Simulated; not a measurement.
# C12H16Hf: a spread of methods and bases

Aim: run C12H16Hf under a spread of inputs, and see what each costs and gives.

Computed with an electronic-structure code, Gaussian basis. Level: the settings change from run to run.

### 1 The molecule

An earlier PBE0-D4 in a triple-zeta def2 set relaxation fixed the geometry. Hf takes a core potential in def2 sets; no spin-orbit term is included.

SMILES `C[C@@]12[C@H]3[C@H]4[C@H]5[C@@H]1[HfH2]45321678[C@@H]2[C@H]1[C@H]6[C@@]7(C)[C@@H]28`, 29 atoms, charge 0, spin multiplicity 1.

Atoms are counted from 1 here; the program's logs count them from 0.

Bond lengths: C1–C2 1.491 Å, C1–H14 1.094 Å, C1–H15 1.091 Å, C1–H16 1.090 Å, C2–C3 1.411 Å, C2–C6 1.415 Å, C2–Hf7 2.536 Å, C3–C4 1.418 Å, C3–Hf7 2.487 Å, C3–H17 1.081 Å, C4–C5 1.411 Å, C4–Hf7 2.465 Å, C4–H18 1.080 Å, C5–C6 1.411 Å, C5–Hf7 2.500 Å, C5–H19 1.078 Å, C6–Hf7 2.517 Å, C6–H20 1.081 Å and more. Angles: C2–C1–H14 110.4°, C2–C1–H15 111.5°, C2–C1–H16 111.1°, H14–C1–H15 107.5°, H14–C1–H16 108.2°, H15–C1–H16 107.9°, C1–C2–C3 126.5°, C1–C2–C6 126.4°, C1–C2–Hf7 122.2°, C3–C2–C6 107.0°, C3–C2–Hf7 71.8°, C6–C2–Hf7 73.0°, C2–C3–C4 108.6°, C2–C3–Hf7 75.6°, C2–C3–H17 125.4°, C4–C3–Hf7 72.5°, C4–C3–H17 126.0°, Hf7–C3–H17 118.8° and more.

### 2 PBE0/def2-TZVPP

Set apart from the defaults: D3(BJ) with three-body dispersion.

in.yaml

```yaml
crystal:
  periodic: [false, false, false]
  atoms:
    - {symbol: C, position_ang: [-2.675696, -0.838286, 2.063149]}
    - {symbol: C, position_ang: [-2.252908, -0.049294, 0.870803]}
    - {symbol: C, position_ang: [-1.934727, -0.560361, -0.404862]}
    - {symbol: C, position_ang: [-1.639315, 0.525278, -1.267395]}
    - {symbol: C, position_ang: [-1.783974, 1.716634, -0.524865]}
    - {symbol: C, position_ang: [-2.140320, 1.359181, 0.792559]}
    - {symbol: Hf, position_ang: [0.181938, 0.473518, 0.392675]}
    - {symbol: C, position_ang: [1.166080, -1.781467, 0.236599]}
    - {symbol: C, position_ang: [2.042816, -1.053194, 1.069017]}
    - {symbol: C, position_ang: [2.642079, -0.046595, 0.282914]}
    - {symbol: C, position_ang: [2.170416, -0.161814, -1.046469]}
    - {symbol: C, position_ang: [2.600815, 0.661646, -2.212388]}
    - {symbol: C, position_ang: [1.252551, -1.232657, -1.067617]}
    - {symbol: H, position_ang: [-3.763455, -0.958098, 2.074901]}
    - {symbol: H, position_ang: [-2.235066, -1.836823, 2.059455]}
    - {symbol: H, position_ang: [-2.377402, -0.342895, 2.987129]}
    - {symbol: H, position_ang: [-1.932238, -1.606333, -0.677425]}
    - {symbol: H, position_ang: [-1.371902, 0.453873, -2.311727]}
    - {symbol: H, position_ang: [-1.623974, 2.718095, -0.891065]}
    - {symbol: H, position_ang: [-2.291603, 2.040359, 1.617611]}
    - {symbol: H, position_ang: [0.845834, 2.147929, -0.087161]}
    - {symbol: H, position_ang: [0.154385, 0.468346, 2.256238]}
    - {symbol: H, position_ang: [0.553740, -2.620060, 0.534960]}
    - {symbol: H, position_ang: [2.204504, -1.218837, 2.122102]}
    - {symbol: H, position_ang: [3.338408, 0.702688, 0.631160]}
    - {symbol: H, position_ang: [2.865642, 1.672706, -1.902284]}
    - {symbol: H, position_ang: [1.812010, 0.735348, -2.963375]}
    - {symbol: H, position_ang: [3.474277, 0.212040, -2.695024]}
    - {symbol: H, position_ang: [0.717076, -1.580919, -1.939625]}
basis:
  gaussian: {orbitals: def2-TZVPP}
hamiltonian: {xc: {name: PBE0}, dispersion: d3bjatm}
output: {forces: true}
```

The run is started by

```
$ dft run in.yaml --threads 11 --pin off --events-out ev --progress --plain --max-ram 120832MiB --backend cuda --devices 0, --max-vram 75GiB
```

The log of the run, cut to the lines that bear on the results:

```text
Functional definition: PBE0
  name "PBE0"
  cite "Adamo & Barone, J. Chem. Phys. 110, 6158 (1999) doi:10.1063/1.478522"
  cite "Perdew, Burke & Ernzerhof, Phys. Rev. Lett. 77, 3865 (1996) doi:10.1103/PhysRevLett.77.3865"
  parent pbe
[...]
3508 factors; their error is unknown
[...]
mean field -14002.12403714 eV, -514.5685673843 hartree, gradient 3.8e-5 eV, S^2 0.000000; 0 other end points of the search recorded, 0 dependent functions left out
[...]
reference -14002.12408776 eV, -514.5685692446 hartree; 50, 50 occupied and 602, 602 virtual orbitals, 3508 factors
Total energy: -14002.98131700 eV, -514.6000718380 hartree
Atom 0 at    -2.675696    -0.838286     2.063149 Å, force    -0.006464    -0.011651     0.020247 eV/Å
Atom 1 at    -2.252908    -0.049294     0.870803 Å, force     0.002338     0.005567    -0.004315 eV/Å
Atom 2 at    -1.934727    -0.560361    -0.404862 Å, force    -0.002404    -0.015492    -0.002469 eV/Å
Atom 3 at    -1.639315     0.525278    -1.267395 Å, force     0.009374     0.002863    -0.016492 eV/Å
Atom 4 at    -1.783974     1.716634    -0.524865 Å, force     0.002876     0.014707    -0.003356 eV/Å
Atom 5 at    -2.140320     1.359181     0.792559 Å, force     0.001740     0.010705     0.012318 eV/Å
Atom 6 at     0.181938     0.473518     0.392675 Å, force    -0.009068    -0.027490    -0.022719 eV/Å
[...]
Atom 13 at    -3.763455    -0.958098     2.074901 Å, force     0.023412     0.003169    -0.001550 eV/Å
Atom 14 at    -2.235066    -1.836823     2.059455 Å, force    -0.007666     0.019082    -0.002407 eV/Å
Atom 15 at    -2.377402    -0.342895     2.987129 Å, force    -0.003621    -0.007546    -0.019715 eV/Å
Atom 16 at    -1.932238    -1.606333    -0.677425 Å, force     0.002907     0.025911     0.009100 eV/Å
Atom 17 at    -1.371902     0.453873    -2.311727 Å, force    -0.004992     0.001002     0.026465 eV/Å
Atom 18 at    -1.623974     2.718095    -0.891065 Å, force    -0.001122    -0.024368     0.009210 eV/Å
Atom 19 at    -2.291603     2.040359     1.617611 Å, force     0.003539    -0.019343    -0.019464 eV/Å
Atom 20 at     0.845834     2.147929    -0.087161 Å, force     0.003851     0.006101    -0.003684 eV/Å
Atom 21 at     0.154385     0.468346     2.256238 Å, force    -0.001432    -0.000120     0.009300 eV/Å
Atom 22 at     0.553740    -2.620060     0.534960 Å, force     0.014233     0.020883    -0.007910 eV/Å
Atom 23 at     2.204504    -1.218837     2.122102 Å, force    -0.005674     0.005662    -0.023894 eV/Å
Atom 24 at     3.338408     0.702688     0.631160 Å, force    -0.018701    -0.018224    -0.010323 eV/Å
Atom 25 at     2.865642     1.672706    -1.902284 Å, force    -0.007995    -0.024704    -0.005067 eV/Å
Atom 26 at     1.812010     0.735348    -2.963375 Å, force     0.017912    -0.002398     0.018920 eV/Å
Atom 27 at     3.474277     0.212040    -2.695024 Å, force    -0.022879     0.011110     0.012916 eV/Å
Atom 28 at     0.717076    -1.580919    -1.939625 Å, force     0.011812     0.012227     0.023152 eV/Å
Dipole moment:    -0.133148    -0.348462    -0.288969 e Å
```

It took 3.2 s on 1 × H100 with 11 threads of AMD EPYC 7R13, shared host.

Largest force 0.037 eV/Å, dipole 2.27 D.

### 3 wB97X/ANO-RCC-VTZP

Options: a grid of angular degree 11.

Edit in.yaml of step 2 so:

```diff
@@ -33,4 +33,4 @@
 basis:
-  gaussian: {orbitals: def2-TZVPP}
-hamiltonian: {xc: {name: PBE0}, dispersion: d3bjatm}
+  gaussian: {orbitals: ANO-RCC-VTZP, final_grid: {core_spheres: 5, valence_spheres: 4, degree: 11}}
+hamiltonian: {xc: {name: wB97X}}
 output: {forces: true}
```

Launched as before.

The log of the run, cut to the lines that bear on the results:

```text
Functional definition: wB97X
  name "wB97X"
  cite "Chai & Head-Gordon, J. Chem. Phys. 128, 084106 (2008) doi:10.1063/1.2834918"
  cite "Becke, J. Chem. Phys. 107, 8554 (1997) doi:10.1063/1.475007"
[...]
  # The coefficients of nought are those of the uniform gas.
[...]
      + exact_x_lr(omega)
[...]
      + integral(e_c_pw_opposite_spin*poly(b97_u_opposite, 1, cos1, cos2, cos3, cos4))
4594 factors; their error is unknown
1109 factors; integrals over basis functions are off by at most 5.6e-6 eV
[...]
mean field -423088.47433788 eV, -15548.2146522490 hartree, gradient 1.8e-5 eV, S^2 0.000000; 0 other end points of the search recorded, 0 dependent functions left out
[...]
reference -423088.47427994 eV, -15548.2146501200 hartree; 80, 80 occupied and 608, 608 virtual orbitals, 4594 factors
Total energy: -423088.47427994 eV, -15548.2146501200 hartree
Relativity: scalar
[...]
Atom 19 at    -2.291603     2.040359     1.617611 Å, force    -0.021218     0.016420    -0.059372 eV/Å
Atom 20 at     0.845834     2.147929    -0.087161 Å, force    -0.064544    -0.177066     0.112256 eV/Å
Atom 21 at     0.154385     0.468346     2.256238 Å, force     0.020405     0.058424    -0.209573 eV/Å
Atom 22 at     0.553740    -2.620060     0.534960 Å, force     0.015401     0.110369    -0.039234 eV/Å
Atom 23 at     2.204504    -1.218837     2.122102 Å, force     0.001382     0.031045    -0.029502 eV/Å
Atom 24 at     3.338408     0.702688     0.631160 Å, force     0.003246    -0.061021     0.023505 eV/Å
Atom 25 at     2.865642     1.672706    -1.902284 Å, force    -0.053702     0.011951    -0.070843 eV/Å
Atom 26 at     1.812010     0.735348    -2.963375 Å, force     0.033820    -0.008559     0.048161 eV/Å
Atom 27 at     3.474277     0.212040    -2.695024 Å, force    -0.075524     0.039800    -0.014785 eV/Å
Atom 28 at     0.717076    -1.580919    -1.939625 Å, force     0.013215     0.041705     0.009562 eV/Å
Dipole moment:    -0.138795    -0.363034    -0.301017 e Å
```

Wall time 21 s (1 × H100 with 11 threads of AMD EPYC 7R13, shared host); peak host memory 3.9 GiB.

Largest force 0.337 eV/Å, dipole 2.36 D.

### 4 SPW92/def2-TZVPD

Options: charge -1, multiplicity 2, high accuracy, the search for lower states set to full.

Edit in.yaml of step 3 so:

```diff
@@ -33,4 +33,8 @@
 basis:
-  gaussian: {orbitals: ANO-RCC-VTZP, final_grid: {core_spheres: 5, valence_spheres: 4, degree: 11}}
-hamiltonian: {xc: {name: wB97X}}
+  gaussian: {orbitals: def2-TZVPD}
+total_charge: -1
+magnetization: {spin_polarized: true, initial_magnetization: 1}
+hamiltonian: {xc: {name: SPW92}}
+accuracy: high
+scf: {lower_state_search: full}
 output: {forces: true}
```

Same command.

The log of the run, cut to the lines that bear on the results:

```text
Functional definition: SPW92
  name "SPW92"
  cite "Dirac, Proc. Camb. Phil. Soc. 26, 376 (1930) doi:10.1017/S0305004100016108"
  cite "Slater, Phys. Rev. 81, 385 (1951) doi:10.1103/PhysRev.81.385"
  cite "Perdew & Wang, Phys. Rev. B 45, 13244 (1992) doi:10.1103/PhysRevB.45.13244"
[...]
10512 factors; integrals over basis functions are off by at most 4.0e-6 eV
[...]
mean field -13897.04132590 eV, -510.7068489741 hartree, gradient 4.3e-8 eV, S^2 0.751147; 15 other end points of the search recorded, 0 dependent functions left out
[...]
reference -13897.04133331 eV, -510.7068492462 hartree; 51, 50 occupied and 580, 581 virtual orbitals, 10512 factors
Total energy: -13897.04133331 eV, -510.7068492462 hartree
Atom 0 at    -2.675696    -0.838286     2.063149 Å, force     0.147328     0.376567    -0.644121 eV/Å
[...]
Atom 19 at    -2.291603     2.040359     1.617611 Å, force    -0.019821     0.230003     0.278686 eV/Å
Atom 20 at     0.845834     2.147929    -0.087161 Å, force     0.136083     0.292406    -0.037475 eV/Å
Atom 21 at     0.154385     0.468346     2.256238 Å, force    -0.005534     0.049219     0.322198 eV/Å
Atom 22 at     0.553740    -2.620060     0.534960 Å, force    -0.242779    -0.267054     0.132108 eV/Å
Atom 23 at     2.204504    -1.218837     2.122102 Å, force     0.006778    -0.026805     0.377650 eV/Å
Atom 24 at     3.338408     0.702688     0.631160 Å, force     0.207997     0.266092     0.129948 eV/Å
Atom 25 at     2.865642     1.672706    -1.902284 Å, force     0.035300     0.350848     0.140339 eV/Å
Atom 26 at     1.812010     0.735348    -2.963375 Å, force    -0.259654     0.034872    -0.207612 eV/Å
Atom 27 at     3.474277     0.212040    -2.695024 Å, force     0.447427    -0.154451    -0.285552 eV/Å
Atom 28 at     0.717076    -1.580919    -1.939625 Å, force    -0.246335    -0.094182    -0.306407 eV/Å
Dipole moment:    -0.225205    -0.588785    -0.487068 e Å
```

It took 32 s on 1 × H100 with 11 threads of AMD EPYC 7R13, shared host; peak host memory 2.9 GiB.

Largest force 1.111 eV/Å, ⟨S²⟩ 0.751.

### 5 B2PLYP/def2-SVPD

Edit in.yaml of step 4 so:

```diff
@@ -33,8 +33,4 @@
 basis:
-  gaussian: {orbitals: def2-TZVPD}
-total_charge: -1
-magnetization: {spin_polarized: true, initial_magnetization: 1}
-hamiltonian: {xc: {name: SPW92}}
-accuracy: high
-scf: {lower_state_search: full}
+  gaussian: {orbitals: def2-SVPD}
+hamiltonian: {xc: {name: B2PLYP}}
 output: {forces: true}
```

The command is unchanged.

The log of the run, cut to the lines that bear on the results:

```text
Functional definition: B2PLYP
  name "B2PLYP"
  cite "Grimme, J. Chem. Phys. 124, 034108 (2006) doi:10.1063/1.2148954"
  cite "Becke, Phys. Rev. A 38, 3098 (1988) doi:10.1103/PhysRevA.38.3098"
  cite "Lee, Yang & Parr, Phys. Rev. B 37, 785 (1988) doi:10.1103/PhysRevB.37.785"
[...]
4008 factors; integrals over basis functions are off by at most 9.6e-4 eV
[...]
mean field -13968.72964424 eV, -513.3413460808 hartree, gradient 2.6e-6 eV, S^2 0.000000; 0 other end points of the search recorded, 0 dependent functions left out
12 core orbitals not correlated: weight in the atoms' cores, before any rotation towards them, 1.000 or more for the frozen orbitals, at most 0.000 for the correlated occupied ones
reference -13968.72991964 eV, -513.3413562017 hartree; 38, 38 occupied and 353, 353 virtual orbitals, 4008 factors
second order -66.69697163 eV of doubles, -0.00000000 eV of singles
[...]
Atom 19 at    -2.291603     2.040359     1.617611 Å, force    -0.046077     0.156343     0.189537 eV/Å
Atom 20 at     0.845834     2.147929    -0.087161 Å, force     0.009825     0.018975     0.017821 eV/Å
Atom 21 at     0.154385     0.468346     2.256238 Å, force     0.005849     0.022648     0.017590 eV/Å
Atom 22 at     0.553740    -2.620060     0.534960 Å, force    -0.132272    -0.208061     0.073996 eV/Å
Atom 23 at     2.204504    -1.218837     2.122102 Å, force     0.052486    -0.055291     0.249953 eV/Å
Atom 24 at     3.338408     0.702688     0.631160 Å, force     0.168604     0.167008     0.076783 eV/Å
Atom 25 at     2.865642     1.672706    -1.902284 Å, force     0.060212     0.181774     0.045584 eV/Å
Atom 26 at     1.812010     0.735348    -2.963375 Å, force    -0.137118     0.014432    -0.142435 eV/Å
Atom 27 at     3.474277     0.212040    -2.695024 Å, force     0.151013    -0.072134    -0.088102 eV/Å
Atom 28 at     0.717076    -1.580919    -1.939625 Å, force    -0.116141    -0.080838    -0.202689 eV/Å
Dipole moment:    -0.135382    -0.354388    -0.293882 e Å
```

It took 5.5 s on 1 × H100 with 11 threads of AMD EPYC 7R13, shared host; peak host memory 4.1 GiB.

Largest force 0.376 eV/Å, dipole 2.30 D.

### 6 revPBE/def2-TZVPD

Options: atoms shaken by 0.03 Å, finite nuclei, D4 dispersion.

in.yaml

```yaml
crystal:
  periodic: [false, false, false]
  atoms:
    - {symbol: C, position_ang: [-2.717812, -0.851427, 2.058869]}
    - {symbol: C, position_ang: [-2.269772, -0.018635, 0.899920]}
    - {symbol: C, position_ang: [-1.921333, -0.567667, -0.374599]}
    - {symbol: C, position_ang: [-1.627000, 0.546285, -1.244927]}
    - {symbol: C, position_ang: [-1.764077, 1.639235, -0.535527]}
    - {symbol: C, position_ang: [-2.137370, 1.320343, 0.827491]}
    - {symbol: Hf, position_ang: [0.152580, 0.472334, 0.375748]}
    - {symbol: C, position_ang: [1.175022, -1.752935, 0.238753]}
    - {symbol: C, position_ang: [2.083165, -1.006368, 1.035512]}
    - {symbol: C, position_ang: [2.652288, -0.053676, 0.256602]}
    - {symbol: C, position_ang: [2.123527, -0.145551, -1.036953]}
    - {symbol: C, position_ang: [2.651603, 0.699216, -2.156239]}
    - {symbol: C, position_ang: [1.244871, -1.297304, -1.052876]}
    - {symbol: H, position_ang: [-3.785201, -0.981591, 2.084374]}
    - {symbol: H, position_ang: [-2.244066, -1.818731, 2.043269]}
    - {symbol: H, position_ang: [-2.370805, -0.347327, 2.964806]}
    - {symbol: H, position_ang: [-1.879942, -1.547342, -0.724328]}
    - {symbol: H, position_ang: [-1.350582, 0.492103, -2.332688]}
    - {symbol: H, position_ang: [-1.625266, 2.727887, -0.844885]}
    - {symbol: H, position_ang: [-2.335415, 2.001255, 1.635590]}
    - {symbol: H, position_ang: [0.868785, 2.102482, -0.143569]}
    - {symbol: H, position_ang: [0.136912, 0.464452, 2.291397]}
    - {symbol: H, position_ang: [0.547908, -2.620103, 0.511062]}
    - {symbol: H, position_ang: [2.215605, -1.245476, 2.098646]}
    - {symbol: H, position_ang: [3.350548, 0.733959, 0.576381]}
    - {symbol: H, position_ang: [2.897707, 1.650800, -1.918688]}
    - {symbol: H, position_ang: [1.829001, 0.776935, -2.931403]}
    - {symbol: H, position_ang: [3.458352, 0.270859, -2.680125]}
    - {symbol: H, position_ang: [0.710269, -1.592324, -1.930834]}
basis:
  gaussian: {orbitals: def2-TZVPD, nuclear_model: gaussian}
hamiltonian: {xc: {name: revPBE}, dispersion: d4}
```

Same command.

The log of the run:

```text
Functional definition: revPBE
  name "revPBE"
  cite "Zhang & Yang, Phys. Rev. Lett. 80, 890 (1998) doi:10.1103/PhysRevLett.80.890"
  cite "Perdew, Burke & Ernzerhof, Phys. Rev. Lett. 77, 3865 (1996) doi:10.1103/PhysRevLett.77.3865"
  parameter kappa = 1.245
  parameter beta = 0.06672455060314922
  exchange = pbe_x(kappa = kappa, mu = beta*pi^2/3)
  correlation = pbe_c(beta = beta)
3271 factors; their error is unknown
mean field evaluation 1: about -13975.5545 eV, gradient 1.2e2 eV
mean field evaluation 2: about -13825.9891 eV, gradient 2.7e2 eV
mean field evaluation 4: about -14010.4684 eV, gradient 3.7e1 eV
mean field evaluation 8: about -14013.9109 eV, gradient 5.8e-1 eV
mean field evaluation 16: about -14013.7638 eV, gradient 1.5e-2 eV
mean field -14013.76378471 eV, -514.9963202177 hartree, gradient 4.2e-5 eV, S^2 0.000000; 0 other end points of the search recorded, 0 dependent functions left out
reference -14013.76389347 eV, -514.9963242148 hartree; 50, 50 occupied and 581, 581 virtual orbitals, 3271 factors
Total energy: -14016.34340935 eV, -515.0911196749 hartree
```

Run time: 2.6 s. Hardware: 1 × H100 with 11 threads of AMD EPYC 7R13, shared host.

### 7 HSE06/def2-SVPD

in.yaml

```yaml
crystal:
  periodic: [false, false, false]
  atoms:
    - {symbol: C, position_ang: [-2.675696, -0.838286, 2.063149]}
    - {symbol: C, position_ang: [-2.252908, -0.049294, 0.870803]}
    - {symbol: C, position_ang: [-1.934727, -0.560361, -0.404862]}
    - {symbol: C, position_ang: [-1.639315, 0.525278, -1.267395]}
    - {symbol: C, position_ang: [-1.783974, 1.716634, -0.524865]}
    - {symbol: C, position_ang: [-2.140320, 1.359181, 0.792559]}
    - {symbol: Hf, position_ang: [0.181938, 0.473518, 0.392675]}
    - {symbol: C, position_ang: [1.166080, -1.781467, 0.236599]}
    - {symbol: C, position_ang: [2.042816, -1.053194, 1.069017]}
    - {symbol: C, position_ang: [2.642079, -0.046595, 0.282914]}
    - {symbol: C, position_ang: [2.170416, -0.161814, -1.046469]}
    - {symbol: C, position_ang: [2.600815, 0.661646, -2.212388]}
    - {symbol: C, position_ang: [1.252551, -1.232657, -1.067617]}
    - {symbol: H, position_ang: [-3.763455, -0.958098, 2.074901]}
    - {symbol: H, position_ang: [-2.235066, -1.836823, 2.059455]}
    - {symbol: H, position_ang: [-2.377402, -0.342895, 2.987129]}
    - {symbol: H, position_ang: [-1.932238, -1.606333, -0.677425]}
    - {symbol: H, position_ang: [-1.371902, 0.453873, -2.311727]}
    - {symbol: H, position_ang: [-1.623974, 2.718095, -0.891065]}
    - {symbol: H, position_ang: [-2.291603, 2.040359, 1.617611]}
    - {symbol: H, position_ang: [0.845834, 2.147929, -0.087161]}
    - {symbol: H, position_ang: [0.154385, 0.468346, 2.256238]}
    - {symbol: H, position_ang: [0.553740, -2.620060, 0.534960]}
    - {symbol: H, position_ang: [2.204504, -1.218837, 2.122102]}
    - {symbol: H, position_ang: [3.338408, 0.702688, 0.631160]}
    - {symbol: H, position_ang: [2.865642, 1.672706, -1.902284]}
    - {symbol: H, position_ang: [1.812010, 0.735348, -2.963375]}
    - {symbol: H, position_ang: [3.474277, 0.212040, -2.695024]}
    - {symbol: H, position_ang: [0.717076, -1.580919, -1.939625]}
basis:
  gaussian: {orbitals: def2-SVPD}
hamiltonian: {xc: {name: HSE06}}
```

Launched as before.

The log of the run, cut to the lines that bear on the results:

```text
Functional definition: HSE06
  name "HSE06"
  cite "Heyd, Scuseria & Ernzerhof, J. Chem. Phys. 118, 8207 (2003) doi:10.1063/1.1564060"
  cite "Krukau, Vydrov, Izmaylov & Scuseria, J. Chem. Phys. 125, 224106 (2006) doi:10.1063/1.2404663"
  cite "Heyd & Scuseria, J. Chem. Phys. 120, 7274 (2004) doi:10.1063/1.1668634"
  cite "Ernzerhof & Perdew, J. Chem. Phys. 109, 3313 (1998) doi:10.1063/1.476928"
  cite "Perdew, Burke & Ernzerhof, Phys. Rev. Lett. 77, 3865 (1996) doi:10.1103/PhysRevLett.77.3865"
  parent pbe
[...]
  # The whole range is PBE's own exchange, as in plane waves. The composition of these papers is wPBEh.
[...]
3398 factors; their error is unknown
355 factors; integrals over basis functions are off by at most 2.0e-7 eV
[...]
mean field -13988.06961937 eV, -514.0520770576 hartree, gradient 2.6e-5 eV, S^2 0.000000; 0 other end points of the search recorded, 0 dependent functions left out
reference -13988.06970308 eV, -514.0520801340 hartree; 50, 50 occupied and 353, 353 virtual orbitals, 3398 factors
Total energy: -13988.06970308 eV, -514.0520801340 hartree
```

It took 2.2 s on 1 × H100 with 11 threads of AMD EPYC 7R13, shared host.

(Continued in part 2 of 2.)
